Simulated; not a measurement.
Wanted: the native input for a run.

```yaml
Task: projected density of states
Functional: PBE
Potentials_or_basis: built-in PAW
Cutoff: "420 eV (not typed: the program's choice for these potentials)"
k_mesh: 9 × 9 × 9
Occupations: fermi-dirac, width 0.05 eV
Spin: no spin polarisation
Hubbard_terms: Cu d U = 4 eV
Hubbard_projectors: ortho-atomic (the default)
Double_counting: fll (the default)
```

Crystal: Cu3O2.

```xyz
5
Lattice="-2.0230 2.0230 3.6736 2.0230 -2.0230 3.6736 2.0230 2.0230 -3.6736" Properties=species:S:1:pos:R:3 pbc="T T T"
Cu    0.0000    0.0000    0.0000
Cu    0.0000    2.0230    1.8368
Cu    2.0230    0.0000    1.8368
O     0.0000    2.0230    0.0000
O     2.0230    0.0000    0.0000
```

The cell comes from a database or a generator and needn't be the stable form of this composition.

These files were run (other wordings do the same):

input.yaml

```yaml
crystal:
  lattice:
    - [-2.022982, 2.022982, 3.673617]
    - [2.022982, -2.022982, 3.673617]
    - [2.022982, 2.022982, -3.673617]
  atoms:
    - { symbol: Cu, position: [0.0, 0.0, 0.0] }
    - { symbol: Cu, position: [0.75, 0.25, 0.5] }
    - { symbol: Cu, position: [0.25, 0.75, 0.5] }
    - { symbol: O, position: [0.5, 0.0, 0.5] }
    - { symbol: O, position: [0.0, 0.5, 0.5] }
hamiltonian:
  xc: pbe
  pseudopotentials: { kind: paw }
  hubbard: { sites: [{ species: Cu, l: d, u_eff: 4.0 }] }
kpoints:
  mp_grid: { grid: [9, 9, 9] }
scf:
  occupations: { method: fermi_dirac, width: 0.05 }
  n_extra_bands: 12
output:
  forces: true
  stress: true
  eigenvalues: true
  dos: { projected: true, de: 0.05, nscf_kmesh: { grid: [14, 14, 14] } }
  write_density: true
  write_potential: true
  elf: true
  volumetric_format: npy
```

Potentials or basis: built-in PAW.

Run with:

```bash
$ dft run input.yaml --threads 2 --pin off --max-ram 5632MiB --backend cpu --events-out ev --progress --plain --runs-dir out
```

It gave:

```json
{"Pressure": "3.0 GPa", "Band gap on the k mesh": "none (metal or under the smearing width)", "Density of states at the Fermi level": "1.75 states/eV per cell"}
```

Caveat: the pressure holds a Pulay correction of +0.5 GPa for the finite cutoff; an odd number of electrons without spin polarisation forces a metal; a magnetic or distorted state may lie lower; the run has no spin polarisation; U without spin polarisation on a metal has little footing; the density of states is complete only up to the lowest level of the last band computed.

It took 24 s on 2 threads of Arm Neoverse V2 (shared host), peak memory 0.82 GiB.
